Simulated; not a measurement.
# TaO2: properties of a relaxed candidate, part 2 of 4

Aim: for this structure of TaO2, compute bands, density of states and charges, tighten the relaxation, test it by its phonons and repeat the electronic structure at other levels of theory.

DFT PBE, scalar-relativistic, plane waves, PAW. Earlier steps stand in the parts before.

## (3) A stricter relaxation, on the response runs' mesh and smearing

Input file input.yaml:

```yaml
crystal:
  lattice:
    - [4.9934037452, 0.0, 0.0]
    - [0.0, 4.9934037452, 0.0]
    - [0.0, 0.0, 2.880802771]
  atoms:
    - { symbol: Ta, position: [0.0, 0.0, 0.5] }
    - { symbol: Ta, position: [0.5, 0.5, 0.0] }
    - { symbol: O, position: [0.7134653454, 0.2865346546, 0.5] }
    - { symbol: O, position: [0.2865346546, 0.7134653454, 0.5] }
    - { symbol: O, position: [0.2134653454, 0.2134653454, 0.0] }
    - { symbol: O, position: [0.7865346546, 0.7865346546, 0.0] }
basis:
  ecutwfc: 420
kpoints:
  mp_grid: { grid: [8, 8, 16] }
hamiltonian:
  xc: pbe
scf:
  occupations: { method: fermi_dirac, width: 0.15 }
output:
  forces: true
  stress: true
  eigenvalues: true
relax:
  adjacent_minimum: "off"
  f_tol: 0.001
  max_steps: 60
  cell: { stress_tol: 0.01 }
```

Started as:

```
> dft run input.yaml --threads 1 --pin off --max-ram 2560MiB --backend cpu --events-out ev --progress --plain --runs-dir out
```

Standard output:

```text
Warning: RAYON_NUM_THREADS=1 ignored (pool sized by the plan → 1); use --threads N
Engine: dft, aarch64-unknown-linux-gnu
Pseudopotentials: kind: paw
Pseudopotential: Ta, paw, valence charge 13, recommended cutoff 420 eV (normal), Ta.paw
Pseudopotential: O, paw, valence charge 6, recommended cutoff 420 eV (normal), O.paw
Functional definition: PBE
  parameter kappa = 0.804
  parameter beta = 0.06672455060314922
  exchange = pbe_x(kappa = kappa, mu = beta*pi^2/3)
  correlation = pbe_c(beta = beta)
Crystal: 6 atoms, lattice volume = 71.830 Å³
Basis set: ecut = 420 eV, 1413 PW (Γ), exchange–correlation on 72×72×40 points (8 copies of the dense FFT grid, shifted against one another)
Bands: 31, of which v1, the nominal top of the filled ones, is band 25 counted from 1 (24 counted from 0)
Symmetry: 16 space group operations
Space group: P42/mnm (ITA 136), of the structure as read, at distance tolerance 4.2e-5 Å
k-points: 135 of 1024
Non-local potential: Ta, projectors of the file, l = 0: 3, l = 1: 2, l = 2: 2, l = 3: 1
Non-local potential: O, projectors of the file, l = 0: 2, l = 1: 2, l = 2: 1
PAW form: soft (Blöchl's): semilocal exchange-correlation on the pseudo side does not see the compensation charge
PAW one-centre angular grid: Ta, 590 points (default); XC on 64 Gauss nodes
PAW one-centre angular grid: O, 110 points (default); XC on 64 Gauss nodes
Initial density: superposition of atomic densities (neutral atoms: chi_scale 0, normalization atom), corrected by the library's trained network
Initial wavefunctions: pseudopotential atomic-orbital guess
Functional: x = pbe(κ = 0.804, μ = 0.2195149727645171), c = pbe(β = 0.06672455060314922)
SCF iter   1: F=—  HF=-22139.848376 eV  |F-HF|=—  |Δ(HF+E_count)|=         —  Δρ=5.36e-3  dr2=1.26e-2  ethr=1.77e-3  ⟨swp⟩=5.1  Hψ=17634  notcnv=0
preconditioner: auto → LDOS  [metal: Δε(μ)=0.006 eV  Ē_g=11.286 eV  σ=0.150 eV  W_gap=0.01  n_scr=22 (ndim 8)  ℏωp=25.5 eV  f_vac=0.040  D(μ)=2.30/eV (n_scr^D=10)  β→1.0]
SCF iter   2: F=—  HF=-22139.846820 eV  |F-HF|=—  |Δ(HF+E_count)|=   1.56e-3  Δρ=1.96e-3  dr2=1.65e-3  ethr=2.51e-5  ⟨swp⟩=2.0  Hψ=8169  notcnv=0
SCF iter   3: F=—  HF=-22139.846526 eV  |F-HF|=—  |Δ(HF+E_count)|=   2.94e-4  Δρ=5.77e-4  dr2=1.67e-4  ethr=3.30e-6  ⟨swp⟩=2.0  Hψ=6488  notcnv=0
SCF iter   4: F=—  HF=-22139.846510 eV  |F-HF|=—  |Δ(HF+E_count)|=   1.64e-5  Δρ=1.30e-4  dr2=8.08e-6  ethr=3.35e-7  ⟨swp⟩=2.0  Hψ=6364  notcnv=0
SCF iter   5: F=—  HF=-22139.846505 eV  |F-HF|=—  |Δ(HF+E_count)|=   5.12e-6  Δρ=3.32e-5  dr2=3.50e-7  ethr=1.62e-8  ⟨swp⟩=2.0  Hψ=5980  notcnv=0
SCF iter   6: F=-22139.846505 eV  HF=-22139.846505 eV  |F-HF|=2.25e-8  |Δ(HF+E_count)|=   5.58e-7  Δρ=8.26e-6  dr2=2.14e-8  ethr=2.00e-10  ⟨swp⟩=6.1  Hψ=17990  notcnv=0
SCF 1 converged in 6 iterations: F = -22139.846505 eV  dr2 = 2.14e-8
relax step   1: F+E_penalty+E_count = -22139.84650511 eV  Δ(F+E_penalty+E_count) = +0.000e0 eV  max|allowed force component| = 2.591e-2 eV/Å  Δτ_max = 0.0000 Å  P = +0.164 GPa  Ω = 71.830 Å³  (6 SCF iters, dr2 threshold 1.00e-7 eV, accepted)
Crystal: 6 atoms, lattice volume = 71.932 Å³
Initial density: handed on by an earlier stage of this run
Initial wavefunctions: those handed on with the density
iter 1 solved again at ethr=6.77e-7 eV; its pass at ethr=3.10e-3 eV (dr2=3.39e-4 eV) is discarded
SCF iter   1: F=—  HF=-22139.846777 eV  |F-HF|=—  |Δ(HF+E_count)|=         —  Δρ=9.75e-4  dr2=4.95e-4  ethr=6.77e-7  ⟨swp⟩=3.1  Hψ=25051  notcnv=0
preconditioner: auto → LDOS  [metal: Δε(μ)=0.013 eV  Ē_g=11.260 eV  σ=0.150 eV  W_gap=0.02  n_scr=22 (ndim 8)  ℏωp=25.5 eV  f_vac=0.042  D(μ)=2.35/eV (n_scr^D=10)  β→1.0]
SCF iter   2: F=—  HF=-22139.846647 eV  |F-HF|=—  |Δ(HF+E_count)|=   1.31e-4  Δρ=3.52e-4  dr2=5.62e-5  ethr=6.77e-7  ⟨swp⟩=2.0  Hψ=7636  notcnv=0
SCF iter   3: F=—  HF=-22139.846645 eV  |F-HF|=—  |Δ(HF+E_count)|=   1.92e-6  Δρ=1.04e-4  dr2=4.85e-6  ethr=1.12e-7  ⟨swp⟩=2.4  Hψ=7469  notcnv=0
SCF iter   4: F=—  HF=-22139.846645 eV  |F-HF|=—  |Δ(HF+E_count)|=   9.37e-8  Δρ=3.96e-5  dr2=6.83e-7  ethr=1.20e-9  ⟨swp⟩=6.8  Hψ=19070  notcnv=0
SCF iter   5: F=-22139.846645 eV  HF=-22139.846645 eV  |F-HF|=2.28e-8  |Δ(HF+E_count)|=   1.76e-8  Δρ=8.13e-6  dr2=1.68e-8  ethr=1.20e-9  ⟨swp⟩=4.6  Hψ=14609  notcnv=0
SCF 2 converged in 5 iterations: F = -22139.846645 eV  dr2 = 1.68e-8
relax step   2: F+E_penalty+E_count = -22139.84664474 eV  Δ(F+E_penalty+E_count) = -1.396e-4 eV  max|allowed force component| = 1.596e-2 eV/Å  Δτ_max = 0.0038 Å  P = -0.130 GPa  Ω = 71.932 Å³  energy of the carried Pulay correction = -4.303e-4 eV  (5 SCF iters, dr2 threshold 6.00e-7 eV, accepted)
Crystal: 6 atoms, lattice volume = 71.894 Å³
iter 1 solved again at ethr=5.36e-8 eV; its pass at ethr=3.10e-3 eV (dr2=2.68e-5 eV) is discarded
SCF iter   1: F=—  HF=-22139.846976 eV  |F-HF|=—  |Δ(HF+E_count)|=         —  Δρ=2.42e-4  dr2=4.18e-5  ethr=5.36e-8  ⟨swp⟩=3.1  Hψ=24518  notcnv=0
preconditioner: auto → LDOS  [metal: Δε(μ)=0.004 eV  Ē_g=11.262 eV  σ=0.150 eV  W_gap=0.01  n_scr=22 (ndim 8)  ℏωp=25.5 eV  f_vac=0.042  D(μ)=2.33/eV (n_scr^D=10)  β→1.0]
SCF iter   2: F=—  HF=-22139.846963 eV  |F-HF|=—  |Δ(HF+E_count)|=   1.27e-5  Δρ=1.24e-4  dr2=8.01e-6  ethr=5.36e-8  ⟨swp⟩=2.0  Hψ=7668  notcnv=0
SCF iter   3: F=-22139.846961 eV  HF=-22139.846961 eV  |F-HF|=1.24e-7  |Δ(HF+E_count)|=   1.93e-6  Δρ=2.85e-5  dr2=3.50e-7  ethr=1.16e-9  ⟨swp⟩=4.0  Hψ=19679  notcnv=0
SCF 3 converged in 3 iterations: F = -22139.846961 eV  dr2 = 3.50e-7
relax step   3: F+E_penalty+E_count = -22139.84696129 eV  Δ(F+E_penalty+E_count) = -3.165e-4 eV  max|allowed force component| = 7.073e-3 eV/Å  Δτ_max = 0.0002 Å  P = +0.008 GPa  Ω = 71.894 Å³  energy of the carried Pulay correction = -2.697e-4 eV  (3 SCF iters, dr2 threshold 5.80e-7 eV, accepted)
Crystal: 6 atoms, lattice volume = 71.898 Å³
iter 1 solved again at ethr=4.49e-9 eV; its pass at ethr=3.10e-3 eV (dr2=2.24e-6 eV) is discarded
SCF iter   1: F=—  HF=-22139.846954 eV  |F-HF|=—  |Δ(HF+E_count)|=         —  Δρ=6.58e-5  dr2=2.87e-6  ethr=4.49e-9  ⟨swp⟩=2.3  Hψ=22926  notcnv=0
preconditioner: auto → LDOS  [metal: Δε(μ)=0.007 eV  Ē_g=11.262 eV  σ=0.150 eV  W_gap=0.01  n_scr=22 (ndim 8)  ℏωp=25.5 eV  f_vac=0.042  D(μ)=2.33/eV (n_scr^D=10)  β→1.0]
SCF iter   2: F=—  HF=-22139.846955 eV  |F-HF|=—  |Δ(HF+E_count)|=   1.49e-6  Δρ=3.56e-5  dr2=6.50e-7  ethr=4.49e-9  ⟨swp⟩=2.0  Hψ=7557  notcnv=0
SCF iter   3: F=—  HF=-22139.846955 eV  |F-HF|=—  |Δ(HF+E_count)|=   2.13e-7  Δρ=6.72e-6  dr2=1.77e-8  ethr=1.30e-9  ⟨swp⟩=2.0  Hψ=6494  notcnv=0
SCF iter   4: F=-22139.846955 eV  HF=-22139.846955 eV  |F-HF|=1.64e-9  |Δ(HF+E_count)|=   4.89e-9  Δρ=2.78e-6  dr2=3.56e-9  ethr=1.77e-11  ⟨swp⟩=5.0  Hψ=15308  notcnv=0
SCF 4 converged in 4 iterations: F = -22139.846955 eV  dr2 = 3.56e-9
relax step   4: F+E_penalty+E_count = -22139.84695484 eV  Δ(F+E_penalty+E_count) = +6.445e-6 eV  max|allowed force component| = 1.738e-3 eV/Å  Δτ_max = 0.0003 Å  P = +0.002 GPa  Ω = 71.898 Å³  energy of the carried Pulay correction = -2.875e-4 eV  (4 SCF iters, dr2 threshold 8.83e-9 eV, accepted)
Crystal: 6 atoms, lattice volume = 71.900 Å³
iter 1 solved again at ethr=5.21e-10 eV; its pass at ethr=3.10e-3 eV (dr2=2.60e-7 eV) is discarded
SCF iter   1: F=—  HF=-22139.846946 eV  |F-HF|=—  |Δ(HF+E_count)|=         —  Δρ=2.61e-5  dr2=2.71e-7  ethr=5.21e-10  ⟨swp⟩=2.4  Hψ=22954  notcnv=0
preconditioner: auto → LDOS  [metal: Δε(μ)=0.008 eV  Ē_g=11.263 eV  σ=0.150 eV  W_gap=0.01  n_scr=22 (ndim 8)  ℏωp=25.5 eV  f_vac=0.042  D(μ)=2.33/eV (n_scr^D=10)  β→1.0]
SCF iter   2: F=—  HF=-22139.846949 eV  |F-HF|=—  |Δ(HF+E_count)|=   2.63e-6  Δρ=7.96e-6  dr2=2.81e-8  ethr=5.21e-10  ⟨swp⟩=2.0  Hψ=7009  notcnv=0
SCF iter   3: F=—  HF=-22139.846949 eV  |F-HF|=—  |Δ(HF+E_count)|=   4.95e-9  Δρ=2.84e-6  dr2=3.84e-9  ethr=5.62e-11  ⟨swp⟩=2.0  Hψ=6497  notcnv=0
SCF iter   4: F=-22139.846949 eV  HF=-22139.846949 eV  |F-HF|=4.00e-11  |Δ(HF+E_count)|=  5.60e-10  Δρ=6.56e-7  dr2=1.76e-10  ethr=1.00e-12  ⟨swp⟩=3.8  Hψ=17689  notcnv=0
SCF 5 converged in 4 iterations: F = -22139.846949 eV  dr2 = 1.76e-10
relax step   5: F+E_penalty+E_count = -22139.84694856 eV  Δ(F+E_penalty+E_count) = +6.285e-6 eV  max|allowed force component| = 4.845e-5 eV/Å  Δτ_max = 0.0002 Å  P = -0.001 GPa  Ω = 71.900 Å³  energy of the carried Pulay correction = -2.946e-4 eV  (4 SCF iters, dr2 threshold 1.89e-10 eV, accepted)
Initial wavefunctions: pseudopotential atomic-orbital guess (no wavefunctions were taken with the density)
iter 1 solved again at ethr=9.40e-9 eV; its pass at ethr=3.10e-3 eV (dr2=4.70e-6 eV) is discarded
SCF iter   1: F=—  HF=-22139.847222 eV  |F-HF|=—  |Δ(HF+E_count)|=         —  Δρ=2.35e-5  dr2=4.71e-8  ethr=9.40e-9  ⟨swp⟩=4.0  Hψ=31491  notcnv=0
SCF iter   2: F=—  HF=-22139.847225 eV  |F-HF|=—  |Δ(HF+E_count)|=   3.02e-6  Δρ=4.71e-6  dr2=9.72e-9  ethr=9.41e-11  ⟨swp⟩=2.1  Hψ=7253  notcnv=0
SCF iter   3: F=—  HF=-22139.847225 eV  |F-HF|=—  |Δ(HF+E_count)|=  6.26e-10  Δρ=2.81e-6  dr2=3.75e-9  ethr=1.94e-11  ⟨swp⟩=2.0  Hψ=6493  notcnv=0
SCF iter   4: F=—  HF=-22139.847225 eV  |F-HF|=—  |Δ(HF+E_count)|=  7.31e-10  Δρ=1.10e-6  dr2=5.85e-10  ethr=7.51e-12  ⟨swp⟩=2.6  Hψ=6066  notcnv=0
SCF iter   5: F=—  HF=-22139.847225 eV  |F-HF|=—  |Δ(HF+E_count)|=  1.38e-10  Δρ=2.46e-7  dr2=2.85e-11  ethr=1.17e-12  ⟨swp⟩=2.0  Hψ=5835  notcnv=0
SCF iter   6: F=-22139.847225 eV  HF=-22139.847225 eV  |F-HF|=1.46e-11  |Δ(HF+E_count)|=  3.64e-12  Δρ=2.37e-8  dr2=2.29e-13  ethr=1.00e-12  ⟨swp⟩=5.0  Hψ=19641  notcnv=0
SCF 6 converged in 6 iterations: F = -22139.847225 eV  dr2 = 2.29e-13
relax step   6: F+E_penalty+E_count = -22139.84722491 eV  Δ(F+E_penalty+E_count) = -2.764e-4 eV  max|allowed force component| = 3.886e-5 eV/Å  Δτ_max = 0.0000 Å  P = +0.007 GPa  Ω = 71.900 Å³  stress off target by 3.63e-2 GPa  SCF on the basis re-selected at this cell (its energy is not comparable with the rows above)  (6 SCF iters)
basis re-selected at this cell: Δ(F+E_penalty+E_count) = -2.764e-4 eV, ΔP = +0.008 GPa vs the last step (what re-selecting the basis moved, of the pressure what is left beyond the Pulay correction that the steps carried, after the strain that the cell walked since its last selection, with what the two solves' SCF thresholds leave and, on support functions, any second-order correction that the steps lacked; it is no measure of the basis error at this ecutwfc). This SCF's stress stands 3.63e-2 GPa from its target on what of the cell is left free (relax.cell.stress_tol is 1.00e-2 GPa) and its largest allowed force component is 3.89e-5 eV/Å (relax.f_tol is 1.00e-3 eV/Å): not within both, so this SCF does not close the relaxation
Crystal: 6 atoms, lattice volume = 71.902 Å³
iter 1 solved again at ethr=6.82e-10 eV; its pass at ethr=3.10e-3 eV (dr2=3.41e-7 eV) is discarded
SCF iter   1: F=—  HF=-22139.847213 eV  |F-HF|=—  |Δ(HF+E_count)|=         —  Δρ=3.16e-5  dr2=5.38e-7  ethr=6.82e-10  ⟨swp⟩=3.1  Hψ=24578  notcnv=0
preconditioner: auto → LDOS  [metal: Δε(μ)=0.009 eV  Ē_g=11.262 eV  σ=0.150 eV  W_gap=0.02  n_scr=22 (ndim 8)  ℏωp=25.5 eV  f_vac=0.042  D(μ)=2.33/eV (n_scr^D=10)  β→1.0]
SCF iter   2: F=—  HF=-22139.847216 eV  |F-HF|=—  |Δ(HF+E_count)|=   2.88e-6  Δρ=1.16e-5  dr2=6.29e-8  ethr=6.82e-10  ⟨swp⟩=2.0  Hψ=7670  notcnv=0
SCF iter   3: F=—  HF=-22139.847216 eV  |F-HF|=—  |Δ(HF+E_count)|=   5.54e-9  Δρ=2.94e-6  dr2=3.64e-9  ethr=1.26e-10  ⟨swp⟩=2.2  Hψ=7331  notcnv=0
SCF iter   4: F=-22139.847216 eV  HF=-22139.847216 eV  |F-HF|=3.49e-10  |Δ(HF+E_count)|=  5.71e-10  Δρ=1.25e-6  dr2=6.76e-10  ethr=6.59e-12  ⟨swp⟩=4.2  Hψ=13962  notcnv=0
SCF 7 converged in 4 iterations: F = -22139.847216 eV  dr2 = 6.76e-10
relax step   7: F+E_penalty+E_count = -22139.84721598 eV  Δ(F+E_penalty+E_count) = +8.937e-6 eV  max|allowed force component| = 4.199e-5 eV/Å  Δτ_max = 0.0001 Å  P = +0.001 GPa  Ω = 71.902 Å³  energy of the carried Pulay correction = -1.032e-5 eV  (4 SCF iters, dr2 threshold 3.29e-9 eV, accepted)
iter 1 solved again at ethr=9.51e-9 eV; its pass at ethr=3.10e-3 eV (dr2=4.75e-6 eV) is discarded
SCF iter   1: F=—  HF=-22139.847258 eV  |F-HF|=—  |Δ(HF+E_count)|=         —  Δρ=2.54e-6  dr2=1.30e-9  ethr=9.51e-9  ⟨swp⟩=4.0  Hψ=31465  notcnv=0
preconditioner: auto → LDOS  [metal: Δε(μ)=0.009 eV  Ē_g=11.262 eV  σ=0.150 eV  W_gap=0.01  n_scr=22 (ndim 8)  ℏωp=25.5 eV  f_vac=0.042  D(μ)=2.33/eV (n_scr^D=10)  β→1.0]
SCF iter   2: F=—  HF=-22139.847261 eV  |F-HF|=—  |Δ(HF+E_count)|=   3.04e-6  Δρ=2.23e-6  dr2=1.28e-9  ethr=2.61e-12  ⟨swp⟩=3.1  Hψ=9876  notcnv=0
SCF iter   3: F=—  HF=-22139.847261 eV  |F-HF|=—  |Δ(HF+E_count)|=  5.46e-11  Δρ=9.23e-7  dr2=1.06e-10  ethr=2.57e-12  ⟨swp⟩=2.0  Hψ=6077  notcnv=0
SCF iter   4: F=—  HF=-22139.847261 eV  |F-HF|=—  |Δ(HF+E_count)|=  1.20e-10  Δρ=2.27e-7  dr2=1.50e-11  ethr=1.00e-12  ⟨swp⟩=1.0  Hψ=4185  notcnv=0
SCF iter   5: F=-22139.847261 eV  HF=-22139.847261 eV  |F-HF|=3.64e-12  |Δ(HF+E_count)|=  7.28e-12  Δρ=5.36e-8  dr2=3.84e-13  ethr=1.00e-12  ⟨swp⟩=5.0  Hψ=19594  notcnv=0
SCF 8 converged in 5 iterations: F = -22139.847261 eV  dr2 = 3.84e-13
relax step   8: F+E_penalty+E_count = -22139.84726080 eV  Δ(F+E_penalty+E_count) = -4.483e-5 eV  max|allowed force component| = 4.226e-5 eV/Å  Δτ_max = 0.0000 Å  P = +0.001 GPa  Ω = 71.902 Å³  stress off target by 3.39e-3 GPa  SCF on the basis re-selected at this cell (its energy is not comparable with the rows above)  (5 SCF iters)
basis re-selected at this cell: Δ(F+E_penalty+E_count) = -4.483e-5 eV, ΔP = +0.000 GPa vs the last step (what re-selecting the basis moved, of the pressure what is left beyond the Pulay correction that the steps carried, after the strain that the cell walked since its last selection, with what the two solves' SCF thresholds leave and, on support functions, any second-order correction that the steps lacked; it is no measure of the basis error at this ecutwfc). This SCF's stress stands 3.39e-3 GPa from its target on what of the cell is left free (relax.cell.stress_tol is 1.00e-2 GPa) and its largest allowed force component is 4.23e-5 eV/Å (relax.f_tol is 1.00e-3 eV/Å): within both
SCF converged after 5 iterations
Free energy (F): -22139.847261 eV
Harris-Foulkes:  -22139.847261 eV  (|F-HF|=3.64e-12)
Internal energy: -22139.676171 eV  (E = F + TS)
E sigma→0 (E₀):  -22139.761716 eV
Entropy (-TS):   -0.171090 eV (-28.515 meV/atom)
Fermi energy:    13.415653 eV
--- Per-component energies (eV) ---
  E_band       = -350.372956
  E_kinetic    = 1431.420037
  E_local      = -2872.467210  (includes V_loc(G=0)·N_el)
  E_nonlocal   = 219.923830
  E_hartree    = 1011.328204
  E_xc         = -730.533241
  E_vxc        = -782.658574  (∫ρ·V_xc dr)
  E_paw        = -17426.086796  (= ΣΔE_a)
  E_vpaw       = -369.257864  (= ΣTr[D̂ρ^β])
  E_aug_tail   = 0.010418  (compensation charges beyond the density's cutoff)
  E_ewald      = -3773.271414
  E_smearing   = -0.171090  (= −TS)
  E_closure    = -0.000000  (closes the sum)
  Σ components = -22139.847261   (vs F -22139.847261, Δ=0.00e0)
--- Forces (eV/Å), atoms counted from 1 ---
  atom   1  Ta     0.00000000    -0.00000000     0.00000000
  atom   2  Ta     0.00000000    -0.00000000     0.00000000
  atom   3  O      0.00004226    -0.00004226     0.00000000
  atom   4  O     -0.00004226     0.00004226    -0.00000000
  atom   5  O      0.00004226     0.00004226    -0.00000000
  atom   6  O     -0.00004226    -0.00004226     0.00000000
  max |Σ_I F_I| component: 1.30e-18 eV/Å
--- Stress (GPa, compression-positive) ---
        0.000039       0.000000      -0.000000
        0.000000       0.000039      -0.000000
       -0.000000      -0.000000       0.003386
  P = ⅓ Tr σ = 0.0012 GPa (0.012 kbar)
--- Band table (eV; the first three rows and the last of 135) ---
  k-point 0: bands = ["-56.3094", "-56.3047", "-23.0748", "-23.0748", "-22.7922", "-22.7922", "-22.4737", "-22.4459", "-7.7586", "-6.8938", "-5.9379", "-5.9379", "4.0380", "4.5878", "5.3443", "7.2530", "7.2530", "7.7756", "7.7756", "8.9297", "9.4218", "9.4218", "9.6513", "10.1746", "11.7526", "12.1237", "13.8778", "15.0564", "15.0564", "16.2171", "17.2981"]
  k-point 1: bands = ["-56.3076", "-56.3029", "-23.0705", "-23.0705", "-22.7869", "-22.7869", "-22.5080", "-22.4812", "-7.7125", "-6.8623", "-5.9596", "-5.9596", "4.1267", "4.6535", "5.3927", "7.0242", "7.0242", "7.9910", "7.9910", "8.7364", "9.3676", "9.3676", "9.4478", "10.1608", "11.9138", "12.2693", "13.8645", "14.9703", "14.9703", "16.4041", "17.3920"]
  k-point 2: bands = ["-56.3023", "-56.2980", "-23.0584", "-23.0584", "-22.7715", "-22.7715", "-22.6047", "-22.5803", "-7.5807", "-6.7740", "-6.0216", "-6.0216", "4.3802", "4.8378", "5.5373", "6.6809", "6.6809", "8.2567", "8.2969", "8.2969", "8.9419", "9.1989", "9.1989", "10.1108", "12.3323", "12.6659", "13.8348", "14.7891", "14.7891", "16.9034", "17.2337"]
  k-point 134: bands = ["-56.2599", "-56.2599", "-23.3122", "-23.3122", "-22.9681", "-22.9681", "-22.6421", "-22.6421", "-6.5767", "-6.5767", "-6.2496", "-6.2496", "5.6355", "5.6355", "5.8126", "5.8126", "6.6243", "6.6243", "6.8631", "6.8631", "8.7940", "8.7940", "9.5156", "9.5156", "14.0874", "14.0874", "14.4641", "14.4641", "17.4063", "17.4063", "19.4325"]
--- Relaxed structure (6 steps of the walk, 6 accepted, 2 SCFs on fresh bases) ---
  F+E_penalty+E_count = -22139.84726080 eV   max|allowed force component| = 4.226e-5 eV/Å   (the final SCF, on the basis selected at the relaxed cell)
  cell:  # Å, volume = 71.9024 Å³
    - [4.988015500652141, -1.8526018791382084e-34, -1.1567608974791344e-34]
    - [-1.274228609553597e-34, 4.988015500652142, 5.205359426261503e-34]
    - [-6.673502326520503e-35, 3.003084594078721e-34, 2.8899328015010446]
  atoms:
    - { symbol: Ta, position: [-1.8093906611759614e-21, 2.7140859917639207e-21, 0.5] }
    - { symbol: Ta, position: [0.5, 0.5, 9.759649435570573e-36] }
    - { symbol: O, position: [0.7128680059926756, 0.2871319940073245, 0.5] }
    - { symbol: O, position: [0.2871319940073245, 0.7128680059926756, 0.5] }
    - { symbol: O, position: [0.21286800599267558, 0.21286800599267558, -3.4897370666129137e-35] }
    - { symbol: O, position: [0.7871319940073246, 0.7871319940073246, 3.19566254945997e-35] }
```

Run time: 2.2 min. Hardware: 1 thread of Arm Neoverse V1, shared host; peak memory 0.49 GiB.

Step by step:

| step | E - E(step 1) (eV/cell) | largest force component (eV/Å) | pressure (GPa) | volume (Å³) |
| --- | --- | --- | --- | --- |
| 1 | 0.0000 | 0.0259 | 0.16 | 71.83 |
| 2 | -0.0001 | 0.0160 | -0.13 | 71.93 |
| 3 | -0.0005 | 0.0071 | 0.01 | 71.89 |
| 4 | -0.0004 | 0.0017 | 0.00 | 71.90 |
| 5 | -0.0004 | 0.0000 | 0.00 | 71.90 |
| 6 | -0.0007 | 0.0000 | 0.01 | 71.90 |
| 7 | -0.0007 | 0.0000 | 0.00 | 71.90 |
| 8 | -0.0008 | 0.0000 | 0.00 | 71.90 |

Step 1 is the start. Steps 6, 8 each repeat the geometry before them on a plane-wave basis chosen anew, so the energy can jump there without any move.

|  | before | after | change |
| --- | --- | --- | --- |
| a (Å) | 4.993 | 4.988 | -0.1 % |
| b (Å) | 4.993 | 4.988 | -0.1 % |
| c (Å) | 2.881 | 2.890 | +0.3 % |
| volume (Å³/atom) | 11.97 | 11.98 | +0.1 % |
| shortest distance (Å) | 2.023 | 2.025 | +0.1 % |
| space group (0.01 Å) | P4_2/mnm | P4_2/mnm | same |

Forces and stress were held to the start's 16 operations: a distortion of lower symmetry was not tested.

(Continued in part 3 of 4.)
